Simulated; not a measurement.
# GdTaO3: one candidate of a structure search, part 3 of 3

Aim: relax a trial structure of GdTaO3 and see where it ends.

DFT PBE, scalar-relativistic, plane waves, PAW. The steps go on from the part before.

### Step 5. Variant: xc_grid 2, ecutrho_ratio 9, dispersion d3bj

Contents of input.yaml:

```yaml
crystal:
  lattice:
    - [4.1125274579, 0.0, 0.0]
    - [0.0, 4.1125274579, 0.0]
    - [0.0, 0.0, 4.0453703943]
  atoms:
    - { symbol: Gd, position: [0.5, 0.5, 0.6204455608], spin: 7.27 }
    - { symbol: Ta, position: [0.0, 0.0, 0.9670753136] }
    - { symbol: O, position: [0.0, 0.0, 0.4625695437] }
    - { symbol: O, position: [0.5, 0.0, 0.9469552509] }
    - { symbol: O, position: [0.0, 0.5, 0.9469552509] }
basis:
  ecutwfc: 420
  xc_grid: 2
  ecutrho_ratio: 9
kpoints:
  mp_grid: { grid: [10, 10, 10] }
hamiltonian:
  xc: pbe
  dispersion: d3bj
scf:
  occupations: { method: gaussian, width: 0.1 }
output:
  forces: true
  eigenvalues: true
  stress: true
magnetization:
  spin_polarized: true
```

The run is started by

```sh
> dft run input.yaml --threads 1 --pin off --max-ram 2560MiB --backend cpu --events-out ev --progress --plain --runs-dir out
```

Standard output:

```text
Warning: RAYON_NUM_THREADS=1 ignored (pool sized by the plan → 1); use --threads N
Engine: dft, x86_64-unknown-linux-gnu
Pseudopotentials: kind: paw
Pseudopotential: Gd, paw, valence charge 18, recommended cutoff 420 eV (normal), Gd.paw
Pseudopotential: Ta, paw, valence charge 13, recommended cutoff 420 eV (normal), Ta.paw
Pseudopotential: O, paw, valence charge 6, recommended cutoff 420 eV (normal), O.paw
Functional definition: PBE
  parameter kappa = 0.804
  parameter beta = 0.06672455060314922
  exchange = pbe_x(kappa = kappa, mu = beta*pi^2/3)
  correlation = pbe_c(beta = beta)
Crystal: 5 atoms, lattice volume = 68.419 Å³
Basis set: ecut = 420 eV, 1357 PW (Γ), exchange–correlation on 90×90×90 points (8 copies of the dense FFT grid, shifted against one another)
Bands: 34, of which v1, the nominal top of the filled ones, is band 25 counted from 1 (24 counted from 0)
Symmetry: 8 space group operations
Space group: P4mm (ITA 99), of the structure as read, at distance tolerance 4.1e-5 Å
Magnetic group: BNS 99.163 (UNI 823), of the structure as read, at distance tolerance 4.1e-5 Å
k-points: 126 of 1000 (time reversal used)
Non-local potential: Gd, projectors of the file, l = 0: 3, l = 1: 2, l = 2: 2, l = 3: 3
Non-local potential: Ta, projectors of the file, l = 0: 3, l = 1: 2, l = 2: 2, l = 3: 1
Non-local potential: O, projectors of the file, l = 0: 2, l = 1: 2, l = 2: 1
PAW form: soft (Blöchl's): semilocal exchange-correlation on the pseudo side does not see the compensation charge
PAW one-centre angular grid: Gd, 590 points (default); XC on 64 Gauss nodes
PAW one-centre angular grid: Ta, 590 points (default); XC on 64 Gauss nodes
PAW one-centre angular grid: O, 110 points (default); XC on 64 Gauss nodes
Initial density: superposition of atomic densities (chi_scale 0.1, normalization cell, long waves kept (reshape's long-wave potential 0.00 eV rms))
Starting moments: Σ|m| = 7.27 μB on 1 of 5 sites
Initial wavefunctions: pseudopotential atomic-orbital guess
Functional: x = pbe(κ = 0.804, μ = 0.2195149727645171), c = pbe(β = 0.06672455060314922)
SCF iter   1: F=—  HF=-20975.146053 eV  |F-HF|=—  |Δ(HF+E_count)|=         —  Δρ=4.91e-2 (↑4.91e-2 ↓4.59e-2)  dr2=9.31e0  dr2_m=2.47e-2  M=6.986 μB ∫|m|=7.123 μB  β_m=0.30  ethr=3.10e-3  ⟨swp⟩=5.7  Hψ=35101  notcnv=0
Mixer restart at iter 1: flushing history
preconditioner: auto → Kerker (q_TF=auto, 2.581 Å⁻¹)  [metal: Δε(μ)=0.007 eV  Ē_g=11.847 eV  σ=0.100 eV  W_gap=0.04  n_scr=18 (ndim 8)  ℏωp=28.0 eV  f_vac=0.000  D(μ)=9.24/eV (n_scr^D=146)]
spin=Collinear: Kerker preconditioning applied to the charge; magnetization (m = ρ↑ − ρ↓) channel mixes plain (no charge-response kernel on spin).
SCF iter   2: F=—  HF=-20974.304327 eV  |F-HF|=—  |Δ(HF+E_count)|=   8.42e-1  Δρ=2.59e-2 (↑2.50e-2 ↓2.59e-2)  dr2=2.95e0  dr2_m=1.35e-2  M=6.861 μB ∫|m|=6.995 μB  β_m=0.41  ethr=3.10e-3  ⟨swp⟩=3.0  Hψ=18311  notcnv=0  defer=408
SCF iter   3: F=—  HF=-20973.911270 eV  |F-HF|=—  |Δ(HF+E_count)|=   3.93e-1  Δρ=1.41e-2 (↑1.12e-2 ↓1.41e-2)  dr2=8.11e-1  dr2_m=7.08e-3  M=6.683 μB ∫|m|=6.852 μB  β_m=0.55  ethr=3.10e-3  ⟨swp⟩=2.7  Hψ=13180  notcnv=0  defer=439
SCF iter   4: F=—  HF=-20973.688890 eV  |F-HF|=—  |Δ(HF+E_count)|=   2.22e-1  Δρ=5.30e-3 (↑4.69e-3 ↓5.30e-3)  dr2=1.12e-1  dr2_m=1.24e-3  M=6.565 μB ∫|m|=6.770 μB  β_m=0.78  ethr=1.66e-3  ⟨swp⟩=2.9  Hψ=16934  notcnv=0  defer=465
SCF iter   5: F=—  HF=-20973.731290 eV  |F-HF|=—  |Δ(HF+E_count)|=   4.24e-2  Δρ=4.69e-3 (↑3.34e-3 ↓4.69e-3)  dr2=4.03e-2  dr2_m=2.63e-3  M=6.624 μB ∫|m|=6.831 μB  β_m=0.89  ethr=2.28e-4  ⟨swp⟩=2.2  Hψ=18081  notcnv=0  defer=455
SCF iter   6: F=—  HF=-20973.749103 eV  |F-HF|=—  |Δ(HF+E_count)|=   1.78e-2  Δρ=3.66e-3 (↑2.48e-3 ↓3.66e-3)  dr2=1.80e-2  dr2_m=1.32e-3  M=6.712 μB ∫|m|=6.918 μB  β_m=0.91  ethr=8.23e-5  ⟨swp⟩=2.0  Hψ=16410  notcnv=0  defer=455
SCF iter   7: F=—  HF=-20973.754735 eV  |F-HF|=—  |Δ(HF+E_count)|=   5.63e-3  Δρ=1.25e-3 (↑1.25e-3 ↓1.03e-3)  dr2=2.55e-3  dr2_m=4.35e-4  M=6.773 μB ∫|m|=6.976 μB  β_m=0.96  ethr=3.67e-5  ⟨swp⟩=2.1  Hψ=17323  notcnv=0  defer=442
SCF iter   8: F=—  HF=-20973.755921 eV  |F-HF|=—  |Δ(HF+E_count)|=   1.19e-3  Δρ=6.37e-4 (↑6.11e-4 ↓6.37e-4)  dr2=1.05e-3  dr2_m=1.10e-4  M=6.793 μB ∫|m|=6.993 μB  β_m=0.98  ethr=5.19e-6  ⟨swp⟩=2.0  Hψ=15403  notcnv=0  defer=442
SCF iter   9: F=—  HF=-20973.756714 eV  |F-HF|=—  |Δ(HF+E_count)|=   7.93e-4  Δρ=5.92e-4 (↑5.30e-4 ↓5.92e-4)  dr2=6.39e-4  dr2_m=2.34e-5  M=6.813 μB ∫|m|=7.009 μB  β_m=0.99  ethr=2.15e-6  ⟨swp⟩=2.0  Hψ=14221  notcnv=0  defer=443
SCF iter  10: F=—  HF=-20973.756882 eV  |F-HF|=—  |Δ(HF+E_count)|=   1.68e-4  Δρ=2.94e-4 (↑2.35e-4 ↓2.94e-4)  dr2=1.68e-4  dr2_m=2.78e-6  M=6.829 μB ∫|m|=7.021 μB  β_m=0.93  ethr=1.30e-6  ⟨swp⟩=2.0  Hψ=14554  notcnv=0  defer=444
SCF iter  11: F=—  HF=-20973.756886 eV  |F-HF|=—  |Δ(HF+E_count)|=   3.68e-6  Δρ=1.13e-4 (↑1.13e-4 ↓7.89e-5)  dr2=1.67e-5  dr2_m=1.99e-6  M=6.831 μB ∫|m|=7.022 μB  β_m=0.87  ethr=3.42e-7  ⟨swp⟩=2.0  Hψ=14988  notcnv=0  defer=444
SCF iter  12: F=—  HF=-20973.756902 eV  |F-HF|=—  |Δ(HF+E_count)|=   1.63e-5  Δρ=3.68e-5 (↑3.68e-5 ↓2.67e-5)  dr2=2.28e-6  dr2_m=2.72e-7  M=6.829 μB ∫|m|=7.020 μB  β_m=0.93  ethr=3.42e-8  ⟨swp⟩=2.0  Hψ=15037  notcnv=0  defer=443
SCF iter  13: F=—  HF=-20973.756904 eV  |F-HF|=—  |Δ(HF+E_count)|=   1.70e-6  Δρ=7.97e-6 (↑7.63e-6 ↓7.97e-6)  dr2=2.43e-7  dr2_m=3.60e-9  M=6.828 μB ∫|m|=7.019 μB  β_m=0.97  ethr=4.64e-9  ⟨swp⟩=2.0  Hψ=14021  notcnv=0  defer=443
SCF iter  14: F=—  HF=-20973.756904 eV  |F-HF|=—  |Δ(HF+E_count)|=   7.83e-8  Δρ=3.57e-6 (↑3.29e-6 ↓3.57e-6)  dr2=4.83e-8  dr2_m=5.59e-10  M=6.828 μB ∫|m|=7.019 μB  β_m=0.98  ethr=4.95e-10  ⟨swp⟩=2.0  Hψ=14320  notcnv=0  defer=443
iter 15 met the thresholds in force, and the SCF goes on: an eigenvalue changes by 1.13 meV, over its tolerance of 0.50 meV (output.eigenvalues, Limitations)
SCF iter  15: F=-20973.756904 eV  HF=-20973.756904 eV  |F-HF|=3.86e-8  |Δ(HF+E_count)|=   2.16e-8  Δρ=7.87e-6 (↑3.26e-6 ↓7.87e-6)  dr2=4.91e-8  dr2_m=1.09e-8  M=6.828 μB ∫|m|=7.019 μB  β_m=0.79  ethr=9.86e-11  ⟨swp⟩=9.7  Hψ=37796  notcnv=0
SCF iter  16: F=-20973.756904 eV  HF=-20973.756904 eV  |F-HF|=1.48e-9  |Δ(HF+E_count)|=   5.44e-9  Δρ=9.40e-7 (↑7.75e-7 ↓9.40e-7)  dr2=1.39e-9  dr2_m=1.26e-10  M=6.828 μB ∫|m|=7.019 μB  β_m=0.81  ethr=9.86e-11  ⟨swp⟩=2.2  Hψ=11490  notcnv=0
SCF iter  17: F=-20973.756904 eV  HF=-20973.756904 eV  |F-HF|=4.95e-8  |Δ(HF+E_count)|=   5.41e-9  Δρ=7.96e-6 (↑1.19e-6 ↓7.96e-6)  dr2=4.84e-8  dr2_m=1.04e-8  M=6.828 μB ∫|m|=7.019 μB  ethr=2.83e-12  ⟨swp⟩=1.0  Hψ=23999  notcnv=0
SCF 1 converged in 17 iterations: F = -20973.756904 eV  dr2 = 4.84e-8
SCF converged after 17 iterations
an eigenvalue changed by more than its tolerance at an iteration that met the thresholds in force, so the SCF went on 1 time: the last check found none over its tolerance
Magnetization: 6.8284 μB (27.9142 up, 21.0858 down)
Absolute magnetization: 7.0203 μB (∫|ρ↑−ρ↓|, with the PAW one-centre terms)
Spin contamination: 0.1751 ħ² per cell (⟨S²⟩ above its minimum at these occupations)
Per-site moments (μB) at R_I (Å): [(6.606323710961095, 1.0081277378486977), (-0.031307259379588046, 0.8268387967096174), (-0.0014050313961822352, 0.8268387967096174), (-0.005142863856638803, 0.8488730210732037), (-0.005142863856639428, 0.8488730210732037)]
Free energy (F): -20973.756904 eV
Harris-Foulkes:  -20973.756904 eV  (|F-HF|=4.95e-8)
Internal energy: -20973.735968 eV  (E = F + TS)
E sigma→0 (E₀):  -20973.746436 eV
Entropy (-TS):   -0.020935 eV (-4.187 meV/atom)
Fermi energy:    15.381294 eV
--- Per-component energies (eV) ---
  E_band       = -106.923916
  E_kinetic    = 1290.053964
  E_local      = -3615.857140  (includes V_loc(G=0)·N_el)
  E_nonlocal   = 463.391419
  E_hartree    = 1413.369090
  E_xc         = -670.765257
  E_vxc        = -736.649819  (∫ρ·V_xc dr)
  E_paw        = -15328.571844  (= ΣΔE_a)
  E_vpaw       = -334.591271  (= ΣTr[D̂ρ^β])
  E_aug_tail   = 0.000129  (compensation charges beyond the density's cutoff)
  E_ewald      = -4523.974149
  E_disp       = -1.382180  (pairwise vdW)
  E_smearing   = -0.020935  (= −TS)
  E_closure    = -0.000000  (closes the sum)
  Σ components = -20973.756904   (vs F -20973.756904, Δ=0.00e0)
--- Forces (eV/Å), atoms counted from 1 ---
  atom   1  Gd     0.00000000     0.00000000     0.00440860
  atom   2  Ta     0.00000000     0.00000000    -0.00239894
  atom   3  O     -0.00000000     0.00000000    -0.00807056
  atom   4  O      0.00000000     0.00000000     0.00302297
  atom   5  O      0.00000000     0.00000000     0.00302297
  max |Σ_I F_I| component: 1.50e-5 eV/Å
--- Stress (GPa, compression-positive) ---
       -3.292739       0.000000      -0.000000
        0.000000      -3.292739       0.000000
       -0.000000       0.000000      -3.365680
  P = ⅓ Tr σ = -3.3171 GPa (-33.171 kbar)
--- Band table (eV; the first three rows and the last of 252) ---
  k-point 0 ↑: bands = ["-54.3909", "-30.5279", "-21.0330", "-21.0247", "-21.0247", "-8.4741", "-8.1118", "-8.1118", "-6.0236", "-5.6556", "-5.1716", "8.3564", "8.4715", "8.4715", "9.3940", "9.4159", "9.4159", "10.4510", "10.4510", "10.4765", "10.6932", "10.6932", "10.7817", "10.7821", "10.7929", "10.9942", "10.9942", "13.4356", "14.4964", "14.4964", "14.6093", "16.1836", "16.7449", "18.5712"]
  k-point 1 ↑: bands = ["-54.3909", "-30.5274", "-21.0420", "-21.0244", "-21.0244", "-8.5003", "-8.1104", "-8.1104", "-5.9621", "-5.6532", "-5.1229", "8.2631", "8.4592", "8.4592", "9.3481", "9.3550", "9.3550", "10.1560", "10.3698", "10.3698", "10.6903", "10.6903", "10.7242", "10.7789", "10.7795", "10.9927", "10.9927", "13.4702", "14.7426", "14.7426", "14.7872", "16.3376", "16.8780", "18.5742"]
  k-point 2 ↑: bands = ["-54.3907", "-30.5261", "-21.0653", "-21.0234", "-21.0234", "-8.5664", "-8.1070", "-8.1070", "-5.8118", "-5.6470", "-4.9785", "7.9498", "8.4282", "8.4282", "9.1819", "9.1819", "9.2294", "9.4092", "10.2185", "10.2185", "10.6832", "10.6832", "10.6865", "10.7498", "10.7710", "10.9869", "10.9869", "13.5643", "15.2991", "15.3612", "15.3612", "16.7272", "17.2269", "18.5538"]
  k-point 125 ↓: bands = ["-54.4191", "-27.5202", "-21.1565", "-21.1431", "-21.1431", "-6.6985", "-6.6985", "-6.1435", "-4.4412", "-4.2105", "-4.2105", "5.9010", "6.7017", "6.7341", "7.4402", "7.4402", "7.4407", "10.0369", "10.9582", "10.9582", "15.5037", "15.6105", "15.6154", "15.6154", "15.6852", "15.6852", "15.8576", "17.2792", "17.3928", "17.3928", "17.7873", "18.2935", "18.2935", "18.6985"]
```

Wall time 4.5 min (1 thread of Intel Xeon at 2.50GHz (Skylake/Cascade Lake), shared host); peak memory 0.77 GiB.

```
    run     ending                                     energy change  pressure (GPa)  gap (eV)  abs. moment (μB)  force (eV/Å)  cycles     time
 step 4  converged                                                 0             0.0      0.00              7.02          0.00       -   24 min
variant  converged  -276.4 meV/atom (offset of the dispersion model)            -3.3      0.00              7.02          0.01      17  4.5 min
```

Changing the numerical grids and dispersion term moves the energy by -276.4 meV/atom, and the pressure goes from 0.0 to -3.3 GPa.

### Step 6. Outcome

What follows sums up all 3 parts. Changes of volume or cell count from the first structure of part 1.

```
                                                              quantity                                                                      value
                                symmetry at the end (tolerance 0.05 Å)                                                  space group P4mm (No. 99)
                                                     conventional cell  a = 4.113 Å, b = 4.113 Å, c = 4.045 Å, α = 90.00°, β = 90.00°, γ = 90.00°
                                                                volume                                                              13.68 Å³/atom
energy over the elements (uncorrected; H, N, O, F and Cl as molecules)                                                              -2.60 eV/atom
                                                       gap on the mesh                                                               none (metal)
                                                          total moment                                                               6.83 μB/cell
```

The space group P4mm (No. 99) is kept, and the volume per atom shrinks by 4.4 % from the first guess. A negative formation energy is needed for stability but isn't enough; other structures and compounds were not set against it here. No finished test with a distortion of lower symmetry is shown, so the end may be a saddle point. The runs treat Gd, Ta without spin-orbit coupling. The open f shell has no Hubbard U here, which places its levels poorly. Other magnetic orders were not searched.
